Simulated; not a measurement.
# Co2Si: lattice vibrations and screening

Aim: for Co2Si, find the equilibrium cell, tighten the relaxation for response calculations and get the zone-centre modes.

Method: DFT PBE, scalar-relativistic, plane waves, PAW.

### 1 The system as given

It takes space group Pnma (No. 62, orthorhombic). The conventional cell has a = 4.918 Å, b = 3.738 Å, c = 7.109 Å, α = 90.00°, β = 90.00°, γ = 90.00°. Co (site symmetry m) has 5 Si at 2.34 to 2.57 Å and 8 Co at 2.50 to 2.68 Å as nearest neighbours. Co (site symmetry m) has 5 Si at 2.32 to 2.62 Å and 8 Co at 2.54 to 2.68 Å as nearest neighbours. Around Si (site symmetry m) lie 10 Co at 2.32 to 2.62 Å.

Coordinates:

```
Co Si
1.0
     4.91800    0.00000    0.00000
     0.00000    3.73800    0.00000
     0.00000    0.00000    7.10900
Co Si
8 4
Direct
  0.96200 0.75000 0.21800
  0.03800 0.25000 0.78200
  0.53800 0.25000 0.71800
  0.46200 0.75000 0.28200
  0.82600 0.75000 0.56200
  0.17400 0.25000 0.43800
  0.67400 0.25000 0.06200
  0.32600 0.75000 0.93800
  0.29800 0.75000 0.61100
  0.70200 0.25000 0.38900
  0.20200 0.25000 0.11100
  0.79800 0.75000 0.88900
```

Source of the structure: the Crystallography Open Database.

### 2 Probe: one point at the start

Input file input.yaml:

```yaml
crystal:
  lattice:
    - [4.918, 0.0, 0.0]
    - [0.0, 3.738, 0.0]
    - [0.0, 0.0, 7.109]
  atoms:
    - { symbol: Co, position: [0.962, 0.75, 0.218], spin: 3.0 }
    - { symbol: Co, position: [0.038, 0.25, 0.782], spin: 3.0 }
    - { symbol: Co, position: [0.538, 0.25, 0.718], spin: 3.0 }
    - { symbol: Co, position: [0.462, 0.75, 0.282], spin: 3.0 }
    - { symbol: Co, position: [0.826, 0.75, 0.562], spin: 3.0 }
    - { symbol: Co, position: [0.174, 0.25, 0.438], spin: 3.0 }
    - { symbol: Co, position: [0.674, 0.25, 0.062], spin: 3.0 }
    - { symbol: Co, position: [0.326, 0.75, 0.938], spin: 3.0 }
    - { symbol: Si, position: [0.298, 0.75, 0.611] }
    - { symbol: Si, position: [0.702, 0.25, 0.389] }
    - { symbol: Si, position: [0.202, 0.25, 0.111] }
    - { symbol: Si, position: [0.798, 0.75, 0.889] }
basis:
  ecutwfc: 420
kpoints:
  mp_grid: { grid: [4, 6, 4] }
hamiltonian:
  xc: pbe
scf:
  occupations: { method: gaussian, width: 0.1 }
  lower_state_search: "off"
output:
  forces: true
  stress: true
  eigenvalues: true
  populations: true
magnetization:
  spin_polarized: true
```

Run with:

```
$ dft run input.yaml --threads 8 --pin off --max-ram 22528MiB --backend cpu --events-out ev --progress --plain --runs-dir out
```

What it wrote, cut to the lines that bear on the results:

```text
[...]
SCF converged after 20 iterations
Magnetization: 3.1237 μB (77.5618 up, 74.4382 down)
Absolute magnetization: 3.8646 μB (∫|ρ↑−ρ↓|, with the PAW one-centre terms)
Spin contamination: 0.0697 ħ² per cell (⟨S²⟩ above its minimum at these occupations)
[...]
Free energy (F): -43557.747466 eV
[...]
E sigma→0 (E₀):  -43557.719931 eV
Entropy (-TS):   -0.055069 eV (-4.589 meV/atom)
Fermi energy:    17.066314 eV
[...]
--- Forces (eV/Å), atoms counted from 1 ---
  atom   1  Co     0.01439615     0.00000000    -0.09871238
  atom   2  Co    -0.01439615     0.00000000     0.09871238
  atom   3  Co    -0.01439615     0.00000000    -0.09871238
[...]
--- Stress (GPa, compression-positive) ---
       -4.661924       0.000000       0.000000
        0.000000      -5.557415       0.000000
        0.000000       0.000000      -4.652747
  P = ⅓ Tr σ = -4.9574 GPa (-49.574 kbar)
--- Band table (eV; the first three rows and the last of 72) ---
[...]
--- Löwdin populations: 12 sites ---
  site symbol       q [e]    m [muB]
     0     Co     16.6105     0.5503
     1     Co     16.6105     0.5503
     2     Co     16.6105     0.5503
     3     Co     16.6105     0.5503
     4     Co     16.6378     0.3184
     5     Co     16.6378     0.3184
     6     Co     16.6378     0.3184
     7     Co     16.6378     0.3184
     8     Si      4.3130    -0.0586
     9     Si      4.3130    -0.0586
    10     Si      4.3130    -0.0586
    11     Si      4.3130    -0.0586
  spilling = 0.011545 (of n_electrons = 152.000000)
```

It took 10 s on 8 threads of an x86-64 CPU, shared host; peak memory 1.3 GiB.

By site:

| atom | moment in the atom's sphere (μB) | Löwdin electrons |
| --- | --- | --- |
| Co1 | 0.55 | 16.61 |
| Co2 | 0.55 | 16.61 |
| Co3 | 0.55 | 16.61 |
| Co4 | 0.55 | 16.61 |
| Co5 | 0.32 | 16.64 |
| Co6 | 0.32 | 16.64 |
| Co7 | 0.32 | 16.64 |
| Co8 | 0.32 | 16.64 |
| Si9 | -0.03 | 4.31 |
| Si10 | -0.03 | 4.31 |
| Si11 | -0.03 | 4.31 |
| Si12 | -0.03 | 4.31 |

The Löwdin counts miss 1.75 of the 152 electrons, which the atomic orbitals do not span, so they are no charges.

The probe gives pressure -5.0 GPa, largest force 0.25 eV/Å, gap on this mesh none (metal). The gap decides the next run's mesh: 8×10×6 points.

### 3 Full relaxation

Input file input.yaml:

```yaml
crystal:
  lattice:
    - [4.918, 0.0, 0.0]
    - [0.0, 3.738, 0.0]
    - [0.0, 0.0, 7.109]
  atoms:
    - { symbol: Co, position: [0.962, 0.75, 0.218], spin: 0.6 }
    - { symbol: Co, position: [0.038, 0.25, 0.782], spin: 0.6 }
    - { symbol: Co, position: [0.538, 0.25, 0.718], spin: 0.6 }
    - { symbol: Co, position: [0.462, 0.75, 0.282], spin: 0.6 }
    - { symbol: Co, position: [0.826, 0.75, 0.562], spin: 0.35 }
    - { symbol: Co, position: [0.174, 0.25, 0.438], spin: 0.35 }
    - { symbol: Co, position: [0.674, 0.25, 0.062], spin: 0.35 }
    - { symbol: Co, position: [0.326, 0.75, 0.938], spin: 0.35 }
    - { symbol: Si, position: [0.298, 0.75, 0.611] }
    - { symbol: Si, position: [0.702, 0.25, 0.389] }
    - { symbol: Si, position: [0.202, 0.25, 0.111] }
    - { symbol: Si, position: [0.798, 0.75, 0.889] }
basis:
  ecutwfc: 420
kpoints:
  mp_grid: { grid: [8, 10, 6] }
hamiltonian:
  xc: pbe
scf:
  occupations: { method: gaussian, width: 0.1 }
output:
  forces: true
  stress: true
  eigenvalues: true
  populations: true
magnetization:
  spin_polarized: true
relax:
  adjacent_minimum: "off"
  f_tol: 0.005
  max_steps: 80
  cell: { stress_tol: 0.05 }
```

Run with:

```
$ dft run input.yaml --threads 8 --pin off --max-ram 22528MiB --backend cpu --events-out ev --progress --plain --runs-dir out
```

What it wrote:

```text
Warning: RAYON_NUM_THREADS=8 ignored (pool sized by the plan → 8); use --threads N
Engine: dft, x86_64-unknown-linux-gnu
Pseudopotentials: kind: paw
Pseudopotential: Co, paw, valence charge 17, recommended cutoff 420 eV (normal), Co.paw
Pseudopotential: Si, paw, valence charge 4, recommended cutoff 420 eV (normal), Si.paw
Functional definition: PBE
  parameter kappa = 0.804
  parameter beta = 0.06672455060314922
  exchange = pbe_x(kappa = kappa, mu = beta*pi^2/3)
  correlation = pbe_c(beta = beta)
Crystal: 12 atoms, lattice volume = 130.688 Å³
Basis set: ecut = 420 eV, 2559 PW (Γ), exchange–correlation on 72×50×96 points (8 copies of the dense FFT grid, shifted against one another)
Bands: 94, of which v1, the nominal top of the filled ones, is band 76 counted from 1 (75 counted from 0)
Symmetry: 8 space group operations
Space group: Pnma (ITA 62), of the structure as read, at distance tolerance 5.1e-5 Å
Magnetic group: BNS 62.441 (UNI 539), of the structure as read, at distance tolerance 5.1e-5 Å
k-points: 120 of 480
Non-local potential: Co, projectors of the file, l = 0: 3, l = 1: 2, l = 2: 3, l = 3: 1
Non-local potential: Si, projectors of the file, l = 0: 2, l = 1: 2, l = 2: 2
PAW form: soft (Blöchl's): semilocal exchange-correlation on the pseudo side does not see the compensation charge
PAW one-centre angular grid: Co, 590 points (default); XC on 64 Gauss nodes
PAW one-centre angular grid: Si, 110 points (default); XC on 64 Gauss nodes
Initial density: superposition of atomic densities (chi_scale 0.1, normalization cell)
Starting moments: Σ|m| = 3.8 μB on 8 of 12 sites
Initial wavefunctions: pseudopotential atomic-orbital guess
Functional: x = pbe(κ = 0.804, μ = 0.2195149727645171), c = pbe(β = 0.06672455060314922)
SCF iter   1: F=—  HF=-43549.033617 eV  |F-HF|=—  |Δ(HF+E_count)|=         —  Δρ=5.75e-2 (↑4.59e-2 ↓5.75e-2)  dr2=7.55e0  dr2_m=7.17e-2  M=3.377 μB ∫|m|=3.853 μB  β_m=0.30  ethr=3.10e-3  ⟨swp⟩=5.5  Hψ=78600  notcnv=0  defer=132
Mixer restart at iter 1: flushing history
preconditioner: auto → Kerker (q_TF=auto, 2.798 Å⁻¹)  [metal: Δε(μ)=0.002 eV  Ē_g=6.258 eV  σ=0.100 eV  W_gap=0.01  n_scr=52 (ndim 8)  ℏωp=30.5 eV  f_vac=0.000  D(μ)=15.66/eV (n_scr^D=224)]
spin=Collinear: Kerker preconditioning applied to the charge; magnetization (m = ρ↑ − ρ↓) channel mixes plain (no charge-response kernel on spin).
SCF iter   2: F=—  HF=-43547.354451 eV  |F-HF|=—  |Δ(HF+E_count)|=    1.68e0  Δρ=1.88e-2 (↑1.44e-2 ↓1.88e-2)  dr2=7.17e-1  dr2_m=6.88e-2  M=3.459 μB ∫|m|=3.984 μB  β_m=0.32  ethr=3.10e-3  ⟨swp⟩=2.0  Hψ=34569  notcnv=0  defer=2229
SCF iter   3: F=—  HF=-43551.324330 eV  |F-HF|=—  |Δ(HF+E_count)|=    3.97e0  Δρ=1.60e-2 (↑1.60e-2 ↓1.40e-2)  dr2=8.87e-1  dr2_m=3.99e-2  M=3.442 μB ∫|m|=4.022 μB  β_m=0.66  ethr=4.72e-4  ⟨swp⟩=2.0  Hψ=24530  notcnv=0  defer=2229
SCF iter   4: F=—  HF=-43557.475941 eV  |F-HF|=—  |Δ(HF+E_count)|=    6.15e0  Δρ=1.68e-2 (↑1.68e-2 ↓1.55e-2)  dr2=1.38e0  dr2_m=2.52e-3  M=3.327 μB ∫|m|=4.060 μB  β_m=0.83  ethr=4.72e-4  ⟨swp⟩=2.0  Hψ=35211  notcnv=0  defer=2229
SCF iter   5: F=—  HF=-43557.735422 eV  |F-HF|=—  |Δ(HF+E_count)|=   2.59e-1  Δρ=1.02e-2 (↑1.02e-2 ↓9.07e-3)  dr2=2.55e-1  dr2_m=6.83e-4  M=3.182 μB ∫|m|=3.973 μB  β_m=0.81  ethr=4.72e-4  ⟨swp⟩=2.3  Hψ=38975  notcnv=0  defer=2235
SCF iter   6: F=—  HF=-43557.750835 eV  |F-HF|=—  |Δ(HF+E_count)|=         —  Δρ=9.51e-3 (↑9.51e-3 ↓4.93e-3)  dr2=1.43e-1  dr2_m=7.79e-3  M=3.065 μB ∫|m|=3.847 μB  β_m=0.81  ethr=1.68e-4  ⟨swp⟩=2.0  Hψ=32560  notcnv=0  defer=2235
Mixer restart at iter 6: flushing history
SCF iter   7: F=—  HF=-43557.788148 eV  |F-HF|=—  |Δ(HF+E_count)|=   3.73e-2  Δρ=8.06e-3 (↑8.06e-3 ↓7.27e-3)  dr2=1.62e-1  dr2_m=2.49e-4  M=3.105 μB ∫|m|=3.870 μB  β_m=0.62  ethr=9.38e-5  ⟨swp⟩=2.0  Hψ=42945  notcnv=0  defer=2235
SCF iter   8: F=—  HF=-43557.750247 eV  |F-HF|=—  |Δ(HF+E_count)|=   3.79e-2  Δρ=1.44e-3 (↑1.44e-3 ↓7.66e-4)  dr2=3.21e-3  dr2_m=5.45e-4  M=3.069 μB ∫|m|=3.834 μB  β_m=0.68  ethr=9.38e-5  ⟨swp⟩=2.0  Hψ=36430  notcnv=0  defer=2239
SCF iter   9: F=—  HF=-43557.749948 eV  |F-HF|=—  |Δ(HF+E_count)|=   2.99e-4  Δρ=1.31e-3 (↑1.31e-3 ↓4.96e-4)  dr2=1.85e-3  dr2_m=5.40e-4  M=3.042 μB ∫|m|=3.800 μB  β_m=0.59  ethr=2.11e-6  ⟨swp⟩=2.0  Hψ=31927  notcnv=0  defer=2239
SCF iter  10: F=—  HF=-43557.749577 eV  |F-HF|=—  |Δ(HF+E_count)|=   3.70e-4  Δρ=6.72e-4 (↑1.75e-4 ↓6.72e-4)  dr2=3.41e-4  dr2_m=1.10e-4  M=3.041 μB ∫|m|=3.795 μB  β_m=0.80  ethr=1.22e-6  ⟨swp⟩=2.0  Hψ=31589  notcnv=0  defer=2239
SCF iter  11: F=—  HF=-43557.749695 eV  |F-HF|=—  |Δ(HF+E_count)|=   1.18e-4  Δρ=3.30e-4 (↑2.69e-4 ↓3.30e-4)  dr2=2.94e-5  dr2_m=9.76e-5  M=3.020 μB ∫|m|=3.770 μB  β_m=0.90  ethr=2.25e-7  ⟨swp⟩=2.0  Hψ=31490  notcnv=0  defer=2239
SCF iter  12: F=—  HF=-43557.749701 eV  |F-HF|=—  |Δ(HF+E_count)|=   5.17e-6  Δρ=1.80e-4 (↑1.80e-4 ↓6.27e-5)  dr2=2.82e-5  dr2_m=9.50e-6  M=3.004 μB ∫|m|=3.748 μB  β_m=0.86  ethr=1.93e-8  ⟨swp⟩=2.0  Hψ=35621  notcnv=0  defer=2239
SCF iter  13: F=—  HF=-43557.749696 eV  |F-HF|=—  |Δ(HF+E_count)|=   4.47e-6  Δρ=4.86e-5 (↑4.86e-5 ↓2.79e-5)  dr2=2.74e-6  dr2_m=1.04e-6  M=2.999 μB ∫|m|=3.741 μB  β_m=0.93  ethr=1.86e-8  ⟨swp⟩=2.0  Hψ=29408  notcnv=0  defer=2239
SCF iter  14: F=—  HF=-43557.749696 eV  |F-HF|=—  |Δ(HF+E_count)|=   6.70e-8  Δρ=1.18e-5 (↑1.18e-5 ↓8.44e-6)  dr2=3.89e-7  dr2_m=4.66e-9  M=2.996 μB ∫|m|=3.737 μB  β_m=0.83  ethr=1.80e-9  ⟨swp⟩=2.2  Hψ=29295  notcnv=0  defer=2239
SCF iter  15: F=—  HF=-43557.749696 eV  |F-HF|=—  |Δ(HF+E_count)|=   9.93e-8  Δρ=1.00e-5 (↑6.86e-6 ↓1.00e-5)  dr2=2.55e-7  dr2_m=3.29e-9  M=2.996 μB ∫|m|=3.737 μB  β_m=0.92  ethr=2.56e-10  ⟨swp⟩=2.0  Hψ=31422  notcnv=0  defer=2239
SCF iter  16: F=—  HF=-43557.749696 eV  |F-HF|=—  |Δ(HF+E_count)|=   2.78e-8  Δρ=5.65e-6 (↑3.32e-6 ↓5.65e-6)  dr2=7.74e-8  dr2_m=1.76e-9  M=2.996 μB ∫|m|=3.737 μB  β_m=0.96  ethr=1.67e-10  ⟨swp⟩=1.1  Hψ=22621  notcnv=0  defer=2239
SCF iter  17: F=—  HF=-43557.749696 eV  |F-HF|=—  |Δ(HF+E_count)|=   1.09e-8  Δρ=2.20e-6 (↑1.15e-6 ↓2.20e-6)  dr2=1.22e-8  dr2_m=3.40e-10  M=2.996 μB ∫|m|=3.737 μB  β_m=0.90  ethr=5.09e-11  ⟨swp⟩=1.9  Hψ=26530  notcnv=0  defer=2239
SCF iter  18: F=-43557.749696 eV  HF=-43557.749696 eV  |F-HF|=6.87e-9  |Δ(HF+E_count)|=  6.55e-10  Δρ=1.49e-6 (↑1.05e-6 ↓1.49e-6)  dr2=7.36e-9  dr2_m=1.34e-10  M=2.996 μB ∫|m|=3.737 μB  ethr=8.04e-12  ⟨swp⟩=7.4  Hψ=84381  notcnv=0
SCF 1 converged in 18 iterations: F = -43557.749696 eV  dr2 = 7.36e-9
relax step   1: F+E_penalty+E_count = -43557.74969603 eV  Δ(F+E_penalty+E_count) = +0.000e0 eV  max|allowed force component| = 2.338e-1 eV/Å  Δτ_max = 0.0000 Å  P = -5.015 GPa  Ω = 130.688 Å³  (18 SCF iters, dr2 threshold 1.00e-7 eV, accepted)
[... 20 lines left out ...]
relax step   2: F+E_penalty+E_count = -43557.79794080 eV  Δ(F+E_penalty+E_count) = -4.824e-2 eV  max|allowed force component| = 1.775e-1 eV/Å  Δτ_max = 0.0096 Å  P = -2.402 GPa  Ω = 129.029 Å³  energy of the carried Pulay correction = +1.218e-3 eV  (11 SCF iters, dr2 threshold 1.20e-6 eV, accepted)
[... 17 lines left out ...]
relax step   3: F+E_penalty+E_count = -43557.81904721 eV  Δ(F+E_penalty+E_count) = -2.111e-2 eV  max|allowed force component| = 3.657e-2 eV/Å  Δτ_max = 0.0198 Å  P = +0.422 GPa  Ω = 127.379 Å³  energy of the carried Pulay correction = +2.444e-3 eV  (11 SCF iters, dr2 threshold 1.20e-6 eV, accepted)
[... 15 lines left out ...]
relax step   4: F+E_penalty+E_count = -43557.82034582 eV  Δ(F+E_penalty+E_count) = -1.299e-3 eV  max|allowed force component| = 5.557e-3 eV/Å  Δτ_max = 0.0090 Å  P = -0.013 GPa  Ω = 127.614 Å³  energy of the carried Pulay correction = +2.269e-3 eV  (9 SCF iters, dr2 threshold 9.35e-7 eV, accepted)
[... 15 lines left out ...]
relax step   5: F+E_penalty+E_count = -43557.82035866 eV  Δ(F+E_penalty+E_count) = -1.284e-5 eV  max|allowed force component| = 2.822e-3 eV/Å  Δτ_max = 0.0008 Å  P = +0.002 GPa  Ω = 127.605 Å³  energy of the carried Pulay correction = +2.275e-3 eV  (10 SCF iters, dr2 threshold 1.93e-9 eV, accepted)
[... 16 lines left out ...]
relax step   6: F+E_penalty+E_count = -43557.81835405 eV  Δ(F+E_penalty+E_count) = +2.005e-3 eV  max|allowed force component| = 2.847e-3 eV/Å  Δτ_max = 0.0000 Å  P = -0.017 GPa  Ω = 127.605 Å³  stress off target by 2.45e-2 GPa  SCF on the basis re-selected at this cell (its energy is not comparable with the rows above)  (11 SCF iters)
basis re-selected at this cell: Δ(F+E_penalty+E_count) = +2.005e-3 eV, ΔP = -0.020 GPa vs the last step (what re-selecting the basis moved, of the pressure what is left beyond the Pulay correction that the steps carried, after the strain that the cell walked since its last selection, with what the two solves' SCF thresholds leave and, on support functions, any second-order correction that the steps lacked; it is no measure of the basis error at this ecutwfc). This SCF's stress stands 2.45e-2 GPa from its target on what of the cell is left free (relax.cell.stress_tol is 5.00e-2 GPa) and its largest allowed force component is 2.85e-3 eV/Å (relax.f_tol is 5.00e-3 eV/Å): within both
SCF converged after 11 iterations
Magnetization: 2.4007 μB (77.2004 up, 74.7996 down)
Absolute magnetization: 3.0140 μB (∫|ρ↑−ρ↓|, with the PAW one-centre terms)
Spin contamination: 0.0497 ħ² per cell (⟨S²⟩ above its minimum at these occupations)
Per-site moments (μB) at R_I (Å): [(0.4263728432094195, 0.9606928786863749), (0.4263728432094194, 0.9606928786863747), (0.4263728432094194, 0.9606928786863747), (0.42637284320941926, 0.9606928786863749), (0.2450765514232651, 0.9451083062642907), (0.24507655142326537, 0.9451083062642912), (0.24507655142326584, 0.9451083062642912), (0.24507655142326568, 0.9451083062642911), (-0.02134539220666742, 0.9451083062642912), (-0.0213453922066673, 0.9451083062642907), (-0.021345392206667542, 0.9451083062642911), (-0.021345392206667504, 0.9451083062642912)]
Free energy (F): -43557.818354 eV
Harris-Foulkes:  -43557.818354 eV  (|F-HF|=2.18e-11)
Internal energy: -43557.767068 eV  (E = F + TS)
E sigma→0 (E₀):  -43557.792711 eV
Entropy (-TS):   -0.051286 eV (-4.274 meV/atom)
Fermi energy:    17.552000 eV
--- Per-component energies (eV) ---
  E_band       = -1898.772786
  E_kinetic    = 3833.445974
  E_local      = -26117.523118  (includes V_loc(G=0)·N_el)
  E_nonlocal   = 3743.493497
  E_hartree    = 11215.271063
  E_xc         = -1507.476580
  E_vxc        = -1848.727833  (∫ρ·V_xc dr)
  E_paw        = -14182.950953  (= ΣΔE_a)
  E_vpaw       = -3940.004430  (= ΣTr[D̂ρ^β])
  E_aug_tail   = 0.000810  (compensation charges beyond the density's cutoff)
  E_ewald      = -20542.027762
  E_smearing   = -0.051286  (= −TS)
  E_closure    = 0.000000  (closes the sum)
  Σ components = -43557.818354   (vs F -43557.818354, Δ=0.00e0)
--- Forces (eV/Å), atoms counted from 1 ---
  atom   1  Co     0.00012852     0.00000000     0.00284701
  atom   2  Co    -0.00012852     0.00000000    -0.00284701
  atom   3  Co    -0.00012852     0.00000000     0.00284701
  atom   4  Co     0.00012852     0.00000000    -0.00284701
  atom   5  Co    -0.00176642     0.00000000     0.00173657
  atom   6  Co     0.00176642     0.00000000    -0.00173657
  atom   7  Co     0.00176642     0.00000000     0.00173657
  atom   8  Co    -0.00176642     0.00000000    -0.00173657
  atom   9  Si    -0.00014984     0.00000000    -0.00007030
  atom  10  Si     0.00014984     0.00000000     0.00007030
  atom  11  Si     0.00014984     0.00000000    -0.00007030
  atom  12  Si    -0.00014984     0.00000000     0.00007030
  max |Σ_I F_I| component: 6.94e-18 eV/Å
--- Stress (GPa, compression-positive) ---
       -0.018694       0.000000       0.000000
        0.000000      -0.024453       0.000000
        0.000000       0.000000      -0.008810
  P = ⅓ Tr σ = -0.0173 GPa (-0.173 kbar)
--- Band table (eV; the first three rows and the last of 240) ---
  k-point 0 ↑: bands = ["-77.4475", "-77.4457", "-77.4265", "-77.4265", "-77.3001", "-77.2983", "-77.2926", "-77.2925", "-40.9304", "-40.9221", "-40.7629", "-40.7608", "-40.7289", "-40.7287", "-40.7149", "-40.7011", "-40.6933", "-40.6875", "-40.6815", "-40.6813", "-40.6265", "-40.6180", "-40.6139", "-40.6126", "-40.6074", "-40.6038", "-40.5838", "-40.5784", "-40.5747", "-40.5701", "-40.5648", "-40.5548", "5.2062", "7.6614", "7.9864", "9.8705", "11.4096", "11.6439", "12.5650", "12.7069", "13.0171", "13.3522", "13.4308", "13.5867", "13.8180", "13.9275", "14.0268", "14.0955", "14.2874", "14.4799", "14.6066", "14.7071", "14.9072", "14.9199", "15.2383", "15.3552", "15.7263", "15.7528", "15.8319", "15.9058", "16.0215", "16.0515", "16.2228", "16.3482", "16.4132", "16.4470", "16.4580", "16.6111", "16.7103", "16.7236", "16.7792", "17.0707", "17.0784", "17.0901", "17.2212", "17.3143", "17.4069", "17.4468", "17.8706", "18.2533", "19.1065", "19.4768", "19.9651", "20.9315", "20.9498", "21.3912", "21.6599", "21.7958", "22.7716", "23.1290", "23.4618", "23.9352", "24.4447", "24.6624"]
[... 3 lines left out ...]
--- Relaxed structure (5 steps of the walk, 5 accepted, 1 SCFs on fresh bases) ---
  F+E_penalty+E_count = -43557.81835405 eV   max|allowed force component| = 2.847e-3 eV/Å   (the final SCF, on the basis selected at the relaxed cell)
  cell:  # Å, volume = 127.6053 Å³
    - [4.883225263994872, 0.0, 0.0]
    - [0.0, 3.7116201861340175, 0.0]
    - [0.0, 0.0, 7.040416763235052]
  atoms:
    - { symbol: Co, position: [0.9637235694751558, 0.75, 0.21742325526306996] }
    - { symbol: Co, position: [0.03627643052484405, 0.24999999999999997, 0.7825767447369301] }
    - { symbol: Co, position: [0.5362764305248441, 0.24999999999999997, 0.7174232552630698] }
    - { symbol: Co, position: [0.4637235694751559, 0.75, 0.28257674473692984] }
    - { symbol: Co, position: [0.8267236868804436, 0.75, 0.5646458001189029] }
    - { symbol: Co, position: [0.17327631311955594, 0.24999999999999997, 0.43535419988109686] }
    - { symbol: Co, position: [0.6732763131195559, 0.24999999999999997, 0.0646458001189029] }
    - { symbol: Co, position: [0.326723686880444, 0.75, 0.9353541998810969] }
    - { symbol: Si, position: [0.2973461868041131, 0.75, 0.6057020847484085] }
    - { symbol: Si, position: [0.7026538131958868, 0.24999999999999997, 0.39429791525159147] }
    - { symbol: Si, position: [0.2026538131958869, 0.24999999999999997, 0.10570208474840845] }
    - { symbol: Si, position: [0.7973461868041131, 0.75, 0.8942979152515914] }
--- Löwdin populations: 12 sites ---
  site symbol       q [e]    m [muB]
     0     Co     16.6189     0.4301
     1     Co     16.6189     0.4301
     2     Co     16.6189     0.4301
     3     Co     16.6189     0.4301
     4     Co     16.6450     0.2442
     5     Co     16.6450     0.2442
     6     Co     16.6450     0.2442
     7     Co     16.6450     0.2442
     8     Si      4.2972    -0.0497
     9     Si      4.2972    -0.0497
    10     Si      4.2972    -0.0497
    11     Si      4.2972    -0.0497
  spilling = 0.011549 (of n_electrons = 152.000000)
```

It took 2.9 min on 8 threads of an x86-64 CPU, shared host; peak memory 2.5 GiB.

Step by step:

```csv
step,energy from step 1 (eV/cell),largest force component (eV/Å),pressure (GPa),volume (Å³)
1,0.0000,0.2338,-5.02,130.69
2,-0.0482,0.1775,-2.40,129.03
3,-0.0694,0.0366,0.42,127.38
4,-0.0707,0.0056,-0.01,127.61
5,-0.0707,0.0028,0.00,127.61
6,-0.0687,0.0028,-0.02,127.61
```

Step 1 is the start. Step 6 repeats the geometry before it on a plane-wave basis chosen anew for that cell, so its energy need not be comparable with the rows above.

|  | before | after | change |
| --- | --- | --- | --- |
| a (Å) | 4.918 | 4.883 | -0.7 % |
| b (Å) | 3.738 | 3.712 | -0.7 % |
| c (Å) | 7.109 | 7.040 | -1.0 % |
| volume (Å³/atom) | 10.89 | 10.63 | -2.4 % |
| shortest distance (Å) | 2.319 | 2.291 | -1.2 % |
| space group (0.01 Å) | Pnma | Pnma | same |

Forces and stress were held to the start's 8 operations: a distortion of lower symmetry was not tested.

Site by site:

| atom | moment in the atom's sphere (μB) | Löwdin electrons |
| --- | --- | --- |
| Co1 | 0.43 | 16.62 |
| Co2 | 0.43 | 16.62 |
| Co3 | 0.43 | 16.62 |
| Co4 | 0.43 | 16.62 |
| Co5 | 0.25 | 16.64 |
| Co6 | 0.25 | 16.64 |
| Co7 | 0.25 | 16.64 |
| Co8 | 0.25 | 16.64 |
| Si9 | -0.02 | 4.30 |
| Si10 | -0.02 | 4.30 |
| Si11 | -0.02 | 4.30 |
| Si12 | -0.02 | 4.30 |

The Löwdin counts miss 1.75 of the 152 electrons, which the atomic orbitals do not span, so they are no charges.

[end of part 1 of 3]
